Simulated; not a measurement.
**Hf3Te2: interstitial Si**

What does interstitial Si do to the electrons of Hf3Te2 (I4/mmm host)? The defect is relaxed in a supercell and its densities are compared with the perfect crystal's.

Program: an electronic-structure code. Level of theory: DFT PBE, scalar-relativistic, plane waves, PAW. These are calculated values, not measurements.

### 1 The structure to begin with

The structure is tetragonal, space group I4/mmm (No. 139). The conventional cell has a = 3.684 Å, b = 3.684 Å, c = 18.717 Å, α = 90.00°, β = 90.00°, γ = 90.00°. Around Hf (site symmetry 4mm) lie 4 Te at 2.92 Å and 4 Hf at 3.13 Å. Hf (site symmetry 4/mmm) has 2 Te at 3.04 Å and 8 Hf at 3.13 Å in its first shell of neighbours. Around Te (site symmetry 4mm) lie 5 Hf at 2.92 to 3.04 Å.

Coordinates:

```cif
data_structure
_symmetry_space_group_name_H-M 'I4/mmm'
_symmetry_Int_Tables_number 139
_cell_length_a 3.6837
_cell_length_b 3.6837
_cell_length_c 18.7169
_cell_angle_alpha 90.000
_cell_angle_beta 90.000
_cell_angle_gamma 90.000
_cell_volume 253.97
loop_
_atom_site_label
_atom_site_type_symbol
_atom_site_symmetry_multiplicity
_atom_site_Wyckoff_symbol
_atom_site_fract_x
_atom_site_fract_y
_atom_site_fract_z
_atom_site_occupancy
Hf1 Hf 4 e 0.50000 0.50000 0.40760 1
Hf2 Hf 2 b 0.50000 0.50000 0.00000 1
Te1 Te 4 e 0.00000 0.00000 0.33752 1
```

The runs take a perfect supercell of 60 atoms; the defect goes to fractional position (0.250, 0.833, 0.500).

### 2 The perfect supercell

Input file input.yaml:

```yaml
crystal:
  lattice:
    - [-7.367304, -7.367304, 1.0e-06]
    - [5.525478, -1.841826, -9.358436]
    - [9.20913, -5.525478, 9.358435]
  atoms:
    - { symbol: Hf, position: [0.848734, 0.289873, 0.105063] }
    - { symbol: Hf, position: [0.682068, 0.956539, 0.771731] }
    - { symbol: Hf, position: [0.515401, 0.623206, 0.438397] }
    - { symbol: Hf, position: [0.848734, 0.789873, 0.605063] }
    - { symbol: Hf, position: [0.682068, 0.456539, 0.271731] }
    - { symbol: Hf, position: [0.348734, 0.289873, 0.105063] }
    - { symbol: Hf, position: [0.182068, 0.956539, 0.771731] }
    - { symbol: Hf, position: [0.515401, 0.123206, 0.938397] }
    - { symbol: Hf, position: [0.348734, 0.789873, 0.605063] }
    - { symbol: Hf, position: [0.015401, 0.623206, 0.438397] }
    - { symbol: Hf, position: [0.182068, 0.456539, 0.271731] }
    - { symbol: Hf, position: [0.015401, 0.123206, 0.938397] }
    - { symbol: Hf, position: [0.984599, 0.876794, 0.061603] }
    - { symbol: Hf, position: [0.817932, 0.543461, 0.728269] }
    - { symbol: Hf, position: [0.984599, 0.376794, 0.561603] }
    - { symbol: Hf, position: [0.651266, 0.210127, 0.394937] }
    - { symbol: Hf, position: [0.484599, 0.876794, 0.061603] }
    - { symbol: Hf, position: [0.817932, 0.043461, 0.228269] }
    - { symbol: Hf, position: [0.651266, 0.710127, 0.894937] }
    - { symbol: Hf, position: [0.317932, 0.543461, 0.728269] }
    - { symbol: Hf, position: [0.151266, 0.210127, 0.394937] }
    - { symbol: Hf, position: [0.484599, 0.376794, 0.561603] }
    - { symbol: Hf, position: [0.317932, 0.043461, 0.228269] }
    - { symbol: Hf, position: [0.151266, 0.710127, 0.894937] }
    - { symbol: Hf, position: [0.916667, 0.833333, 0.833334] }
    - { symbol: Hf, position: [0.75, 0.5, 0.5] }
    - { symbol: Hf, position: [0.583333, 0.166667, 0.166666] }
    - { symbol: Hf, position: [0.916667, 0.333333, 0.333334] }
    - { symbol: Hf, position: [0.75, 0.0, 0.0] }
    - { symbol: Hf, position: [0.416667, 0.833333, 0.833334] }
    - { symbol: Hf, position: [0.25, 0.5, 0.5] }
    - { symbol: Hf, position: [0.583333, 0.666667, 0.666666] }
    - { symbol: Hf, position: [0.416667, 0.333333, 0.333334] }
    - { symbol: Hf, position: [0.083333, 0.166667, 0.166666] }
    - { symbol: Hf, position: [0.25, 0.0, 0.0] }
    - { symbol: Hf, position: [0.083333, 0.666667, 0.666666] }
    - { symbol: Te, position: [0.943747, 0.549977, 0.225011] }
    - { symbol: Te, position: [0.777081, 0.216643, 0.891679] }
    - { symbol: Te, position: [0.943747, 0.049977, 0.725011] }
    - { symbol: Te, position: [0.610414, 0.88331, 0.558345] }
    - { symbol: Te, position: [0.443747, 0.549977, 0.225011] }
    - { symbol: Te, position: [0.777081, 0.716643, 0.391679] }
    - { symbol: Te, position: [0.610414, 0.38331, 0.058345] }
    - { symbol: Te, position: [0.277081, 0.216643, 0.891679] }
    - { symbol: Te, position: [0.110414, 0.88331, 0.558345] }
    - { symbol: Te, position: [0.443747, 0.049977, 0.725011] }
    - { symbol: Te, position: [0.277081, 0.716643, 0.391679] }
    - { symbol: Te, position: [0.110414, 0.38331, 0.058345] }
    - { symbol: Te, position: [0.889586, 0.61669, 0.941655] }
    - { symbol: Te, position: [0.722919, 0.283357, 0.608321] }
    - { symbol: Te, position: [0.556253, 0.950023, 0.274989] }
    - { symbol: Te, position: [0.889586, 0.11669, 0.441655] }
    - { symbol: Te, position: [0.722919, 0.783357, 0.108321] }
    - { symbol: Te, position: [0.389586, 0.61669, 0.941655] }
    - { symbol: Te, position: [0.222919, 0.283357, 0.608321] }
    - { symbol: Te, position: [0.556253, 0.450023, 0.774989] }
    - { symbol: Te, position: [0.389586, 0.11669, 0.441655] }
    - { symbol: Te, position: [0.056253, 0.950023, 0.274989] }
    - { symbol: Te, position: [0.222919, 0.783357, 0.108321] }
    - { symbol: Te, position: [0.056253, 0.450023, 0.774989] }
basis:
  ecutwfc: 420
  fft_grid_basis: typed
kpoints:
  mp_grid: { grid: [1, 1, 1] }
hamiltonian:
  xc: pbe
  pseudopotentials: { kind: paw }
scf:
  occupations: { method: gaussian, width: 0.05 }
output:
  forces: true
  stress: false
  eigenvalues: true
  bader: false
  write_density: true
  volumetric_format: npy
```

Run with:

```bash
> dft run input.yaml --threads 8 --pin off --max-ram 16384MiB --backend cpu --events-out ev --progress --plain --runs-dir out
```

Standard output, shortened:

```text
Warning: the atoms were moved onto the symmetric positions of the space group found under crystal.symmetry.tolerance 1.0e-5 (fractional; no operation is sought that the atoms, as they stand in a round, miss by more than twice it, and no atom is moved by as much as it), and the run uses [...]
Warning: RAYON_NUM_THREADS=8 ignored (pool sized by the plan → 8); use --threads N
[...]
Pseudopotentials: kind: paw
Pseudopotential: Hf, paw, valence charge 26, recommended cutoff 420 eV (normal), Hf.paw
Pseudopotential: Te, paw, valence charge 16, recommended cutoff 420 eV (normal), Te.paw
Functional definition: PBE
[...]
Crystal: 60 atoms, lattice volume = 1523.848 Å³
Basis set: ecut = 420 eV, 29829 PW (Γ), exchange–correlation on 144×150×192 points (8 copies of the dense FFT grid, shifted against one another)
[...]
SCF iter   1: F=—  HF=-733524.582415 eV  |F-HF|=—  |Δ(HF+E_count)|=         —  Δρ=5.44e-3  dr2=2.06e0  ethr=1.77e-3  ⟨swp⟩=6.0  Hψ=2789  notcnv=0
[...]
SCF iter  10: F=-733524.362623 eV  HF=-733524.362623 eV  |F-HF|=1.05e-8  |Δ(HF+E_count)|=   1.56e-8  Δρ=1.10e-6  dr2=1.29e-8  ethr=7.58e-12  ⟨swp⟩=10.0  Hψ=3557  notcnv=0
[...]
SCF converged after 10 iterations
Free energy (F): -733524.362623 eV
[...]
E sigma→0 (E₀):  -733524.325204 eV
Entropy (-TS):   -0.074839 eV (-1.247 meV/atom)
Fermi energy:    15.417444 eV
[...]
--- Forces (eV/Å), atoms counted from 1 ---
  atom   1  Hf    -0.00645338    -0.03733569     0.24699738
  atom   2  Hf    -0.00645338    -0.03733569     0.24699738
  atom   3  Hf    -0.00645338    -0.03733569     0.24699738
  atom   4  Hf    -0.00645338    -0.03733569     0.24699738
  atom   5  Hf    -0.00645338    -0.03733569     0.24699738
  atom   6  Hf    -0.00645338    -0.03733569     0.24699738
  atom   7  Hf    -0.00645338    -0.03733569     0.24699738
  atom   8  Hf    -0.00645338    -0.03733569     0.24699738
[...]
--- Band table (eV) ---
[...]
```

Wall time 44 s (8 threads of Arm Neoverse N1, shared host); peak memory 3 GiB.

### 3 Relaxing the defect cell

Atoms within 3.2 Å of the site are nudged at random by about 0.03 Å, and the nearest get small starting moments, so that symmetry and spin can break.

input.yaml: that of step 2 with these lines changed.

```diff
@@ -14,4 +14,4 @@
     - { symbol: Hf, position: [0.515401, 0.123206, 0.938397] }
-    - { symbol: Hf, position: [0.348734, 0.789873, 0.605063] }
-    - { symbol: Hf, position: [0.015401, 0.623206, 0.438397] }
+    - { symbol: Hf, position: [0.345472427, 0.7898489705, 0.6026079914], spin: 0.5 }
+    - { symbol: Hf, position: [0.019525833, 0.6260637488, 0.4396835525] }
     - { symbol: Hf, position: [0.182068, 0.456539, 0.271731] }
@@ -50,5 +50,5 @@
     - { symbol: Te, position: [0.277081, 0.216643, 0.891679] }
-    - { symbol: Te, position: [0.110414, 0.88331, 0.558345] }
+    - { symbol: Te, position: [0.1105785194, 0.8806980995, 0.5579019874], spin: 0.5 }
     - { symbol: Te, position: [0.443747, 0.049977, 0.725011] }
-    - { symbol: Te, position: [0.277081, 0.716643, 0.391679] }
+    - { symbol: Te, position: [0.2781604542, 0.7154401953, 0.3916948455], spin: 0.5 }
     - { symbol: Te, position: [0.110414, 0.38331, 0.058345] }
@@ -66,2 +66,5 @@
     - { symbol: Te, position: [0.056253, 0.450023, 0.774989] }
+    - { symbol: Si, position: [0.2424725174, 0.8293620467, 0.4990634075], spin: 0.5 }
+magnetization:
+  spin_polarized: true
 basis:
@@ -79,5 +82,10 @@
   stress: false
-  eigenvalues: true
+  eigenvalues: false
   bader: false
-  write_density: true
+  write_density: false
   volumetric_format: npy
+  populations: true
+relax:
+  adjacent_minimum: "off"
+  max_steps: 30
+  f_tol: 0.05
```

Run with:

```bash
> dft run input.yaml --threads 8 --pin off --max-ram 16384MiB --backend cpu --events-out ev --progress --plain --runs-dir out
```

Standard output:

```text
settings of this run that can trade accuracy for cost: output.eigenvalues: false. Do not mix this run's numbers with those of runs without the same settings; the input reference describes each key
Warning: RAYON_NUM_THREADS=8 ignored (pool sized by the plan → 8); use --threads N
Engine: dft, aarch64-unknown-linux-gnu
[... 3 set-up lines as earlier in the session ...]
Pseudopotential: Si, paw, valence charge 4, recommended cutoff 420 eV (normal), Si.paw
[... 1 set-up line as earlier in the session ...]
  parameter kappa = 0.804
  parameter beta = 0.06672455060314922
  exchange = pbe_x(kappa = kappa, mu = beta*pi^2/3)
  correlation = pbe_c(beta = beta)
Crystal: 61 atoms, lattice volume = 1523.848 Å³
Basis set: ecut = 420 eV, 29829 PW (Γ), exchange–correlation on 144×150×192 points (8 copies of the dense FFT grid, shifted against one another)
Bands: 796, of which v1, the nominal top of the filled ones, is band 662 counted from 1 (661 counted from 0)
Symmetry: 1 space group operations
Space group: P1 (ITA 1), of the structure as read, at distance tolerance 1.2e-4 Å
Magnetic group: BNS 1.1 (UNI 1), of the structure as read, at distance tolerance 1.2e-4 Å
k-points: 1
Non-local potential: Hf, projectors of the file, l = 0: 3, l = 1: 2, l = 2: 2, l = 3: 3
Non-local potential: Te, projectors of the file, l = 0: 2, l = 1: 2, l = 2: 2, l = 3: 2
Non-local potential: Si, projectors of the file, l = 0: 2, l = 1: 2, l = 2: 2
PAW form: soft (Blöchl's): semilocal exchange-correlation on the pseudo side does not see the compensation charge
PAW one-centre angular grid: Hf, 590 points (default); XC on 64 Gauss nodes
PAW one-centre angular grid: Te, 590 points (default); XC on 64 Gauss nodes
PAW one-centre angular grid: Si, 110 points (default); XC on 64 Gauss nodes
Initial density: superposition of atomic densities (chi_scale 0.1, normalization cell, long waves kept (reshape's long-wave potential 0.78 eV rms))
Starting moments: Σ|m| = 2 μB on 4 of 61 sites
Initial wavefunctions: pseudopotential atomic-orbital guess
Functional: x = pbe(κ = 0.804, μ = 0.2195149727645171), c = pbe(β = 0.06672455060314922)
SCF iter   1: F=—  HF=-734340.868982 eV  |F-HF|=—  |Δ(HF+E_count)|=         —  Δρ=5.20e-2 (↑5.20e-2 ↓5.17e-2)  dr2=2.07e3  dr2_m=6.21e-2  M=0.919 μB ∫|m|=1.123 μB  β_m=0.30  ethr=3.10e-3  ⟨swp⟩=6.0  Hψ=5306  notcnv=0  defer=158
Mixer restart at iter 1: flushing history
preconditioner: auto → Resta (q_TF=auto, 2.665 Å⁻¹)  ε∞=3.6  [insulator: Δε(μ)=0.071 eV  Ē_g=20.967 eV  σ=0.050 eV  W_gap=0.55  n_scr=484 (ndim 8)  ℏωp=33.6 eV  f_vac=0.042  D(μ)=37.63/eV (n_scr^D=260)  ε∞_Penn≈3.6]
spin=Collinear: Resta preconditioning applied to the charge; magnetization (m = ρ↑ − ρ↓) channel mixes plain (no charge-response kernel on spin).
SCF iter   2: F=—  HF=-734144.059887 eV  |F-HF|=—  |Δ(HF+E_count)|=    1.97e2  Δρ=1.60e-2 (↑1.59e-2 ↓1.60e-2)  dr2=3.00e1  dr2_m=4.10e-2  M=0.493 μB ∫|m|=0.821 μB  β_m=0.30  ethr=3.10e-3  ⟨swp⟩=4.0  Hψ=3249  notcnv=0  defer=252
preconditioner: auto → Kerker (q_TF=auto, 2.665 Å⁻¹)  [metal: Δε(μ)=0.017 eV  Ē_g=11.985 eV  σ=0.050 eV  W_gap=0.19  n_scr=484 (ndim 8)  ℏωp=26.8 eV  f_vac=0.036  D(μ)=47.45/eV (n_scr^D=336)]
spin=Collinear: Kerker preconditioning applied to the charge; magnetization (m = ρ↑ − ρ↓) channel mixes plain (no charge-response kernel on spin).
SCF iter   3: F=—  HF=-734143.098881 eV  |F-HF|=—  |Δ(HF+E_count)|=   9.61e-1  Δρ=1.21e-2 (↑1.19e-2 ↓1.21e-2)  dr2=1.79e1  dr2_m=2.40e-2  M=0.420 μB ∫|m|=0.727 μB  β_m=0.52  ethr=2.27e-3  ⟨swp⟩=2.0  Hψ=2264  notcnv=0  defer=252
SCF iter   4: F=—  HF=-734143.654454 eV  |F-HF|=—  |Δ(HF+E_count)|=   5.56e-1  Δρ=5.25e-3 (↑4.91e-3 ↓5.25e-3)  dr2=4.07e0  dr2_m=3.01e-3  M=0.411 μB ∫|m|=0.571 μB  β_m=0.53  ethr=1.35e-3  ⟨swp⟩=3.5  Hψ=2896  notcnv=0  defer=252
[... 161 lines left out ...]
    - { symbol: Te, position: [0.9426059629730977, 0.5531958430727937, 0.2235322315326357] }
    - { symbol: Te, position: [0.7759576753977854, 0.21397135838064701, 0.8922915805137696] }
    - { symbol: Te, position: [0.9438522352056095, 0.049951786469674575, 0.7267927998194467] }
    - { symbol: Te, position: [0.6051517411219068, 0.875762300441402, 0.5619495657034965] }
    - { symbol: Te, position: [0.4412006468245993, 0.5548187384382582, 0.22226656498105263] }
    - { symbol: Te, position: [0.7778690061814019, 0.7187310867224007, 0.3927453359638951] }
    - { symbol: Te, position: [0.6127531748955242, 0.38935302276809924, 0.05900190335821377] }
    - { symbol: Te, position: [0.2748882564812513, 0.21268757465087962, 0.8880875968037634] }
    - { symbol: Te, position: [0.1150662694213476, 0.8796443708311553, 0.56234309074105] }
    - { symbol: Te, position: [0.44591666546045416, 0.04454595543767881, 0.7305932006464275] }
    - { symbol: Te, position: [0.27831196676562936, 0.712706830787101, 0.3935225150709623] }
    - { symbol: Te, position: [0.1052626652048601, 0.381422810754907, 0.05280043637302427] }
    - { symbol: Te, position: [0.8868817115877565, 0.6123437248059672, 0.9440488191789856] }
    - { symbol: Te, position: [0.7159111655509054, 0.2778490983304832, 0.6061100371312462] }
    - { symbol: Te, position: [0.5530298772194489, 0.95388439040176, 0.2777331464753696] }
    - { symbol: Te, position: [0.8851451088909367, 0.11477075645973883, 0.4376992889701469] }
    - { symbol: Te, position: [0.7224031928297326, 0.7828265540987149, 0.10880399890647605] }
    - { symbol: Te, position: [0.3871936938769845, 0.612668691068306, 0.9415136802864975] }
    - { symbol: Te, position: [0.22191816967020198, 0.2774890007731271, 0.60408129437293] }
    - { symbol: Te, position: [0.5486677874757082, 0.4417512286359979, 0.7731740262584246] }
    - { symbol: Te, position: [0.38836267522871126, 0.13237129413976276, 0.43025641269799914] }
    - { symbol: Te, position: [0.05104569068394238, 0.9491910994972795, 0.27083060298696804] }
    - { symbol: Te, position: [0.21827766618262298, 0.7777241272672277, 0.10640365770958937] }
    - { symbol: Te, position: [0.05454660001617878, 0.4413347891454693, 0.7755110325343642] }
    - { symbol: Si, position: [0.36844425379104107, 0.9422822621105184, 0.5311177495393938] }
--- Löwdin populations: 61 sites ---
  site symbol       q [e]    m [muB]
     0     Hf     25.8620     0.0157
     1     Hf     25.8906     0.0719
     2     Hf     25.8808     0.0557
     3     Hf     25.9084     0.0602
     4     Hf     25.8714     0.0186
     5     Hf     25.8579     0.0372
     6     Hf     25.8959     0.0252
     7     Hf     25.8710     0.0369
     8     Hf     25.9715     0.0166
     9     Hf     25.8799     0.0469
    10     Hf     25.8835     0.0998
    11     Hf     25.8666     0.0295
    12     Hf     25.8599     0.0355
    13     Hf     25.8821     0.0616
    14     Hf     25.8546     0.0586
    15     Hf     25.8905     0.0440
    16     Hf     25.8576     0.0469
    17     Hf     25.8671     0.0149
    18     Hf     25.8520     0.0586
    19     Hf     25.8342     0.0352
    20     Hf     25.8894     0.0397
    21     Hf     25.8900     0.0346
    22     Hf     25.8879     0.0592
    23     Hf     25.8663     0.0221
    24     Hf     25.8514    -0.0093
    25     Hf     25.8278    -0.0035
    26     Hf     25.8786    -0.0128
    27     Hf     25.8710     0.0571
    28     Hf     25.8784     0.1075
    29     Hf     25.9023     0.0168
    30     Hf     25.9397     0.0495
    31     Hf     25.9217     0.0623
    32     Hf     25.8735     0.0416
    33     Hf     25.9009     0.0299
    34     Hf     25.8592     0.0197
    35     Hf     25.8987     0.0217
    36     Te     16.0188    -0.0009
    37     Te     16.0197     0.0010
    38     Te     16.0169    -0.0017
    39     Te     15.8614    -0.0023
    40     Te     16.0300     0.0019
    41     Te     16.0190     0.0025
    42     Te     16.0216    -0.0004
    43     Te     16.0179    -0.0009
    44     Te     15.8585    -0.0008
    45     Te     15.8874     0.0001
    46     Te     15.9124    -0.0011
    47     Te     16.0208    -0.0005
    48     Te     16.0155    -0.0014
    49     Te     16.0352    -0.0028
    50     Te     16.0352    -0.0029
    51     Te     16.0237     0.0011
    52     Te     16.0184     0.0008
    53     Te     16.0248     0.0015
    54     Te     16.0385     0.0038
    55     Te     16.0326    -0.0017
    56     Te     15.7920     0.0008
    57     Te     16.0323     0.0005
    58     Te     16.0144    -0.0024
    59     Te     16.0210    -0.0032
    60     Si      4.1175    -0.0027
  spilling = 0.003354 (of n_electrons = 1324.000000)
settings of this run that can trade accuracy for cost: output.eigenvalues: false. Do not mix this run's numbers with those of runs without the same settings; the input reference describes each key
```

It took 47 min on 8 threads of Arm Neoverse N1, shared host; peak memory 5.5 GiB.

```
step  energy from step 1 (eV)  largest force component (eV/Å)
   1                    0.000                          19.923
   2                   -8.916                           7.815
   3                  -12.075                           3.710
   4                  -13.054                           1.856
   5                  -13.418                           0.683
   6                  -13.616                           0.545
   7                  -13.761                           0.586
   8                  -13.839                           0.596
   9                  -13.926                           0.525
  10                  -14.017                           0.315
  11                  -14.116                           0.359
  12                  -14.211                           0.264
  13                  -14.268                           0.107
  14                  -14.113                           0.543
  15                  -14.292                           0.096
  16                  -14.313                           0.141
  17                  -14.259                           0.314
  18                  -14.339                           0.075
  19                  -14.255                           0.366
  20                  -14.347                           0.023
```

(Continued in part 2 of 4.)
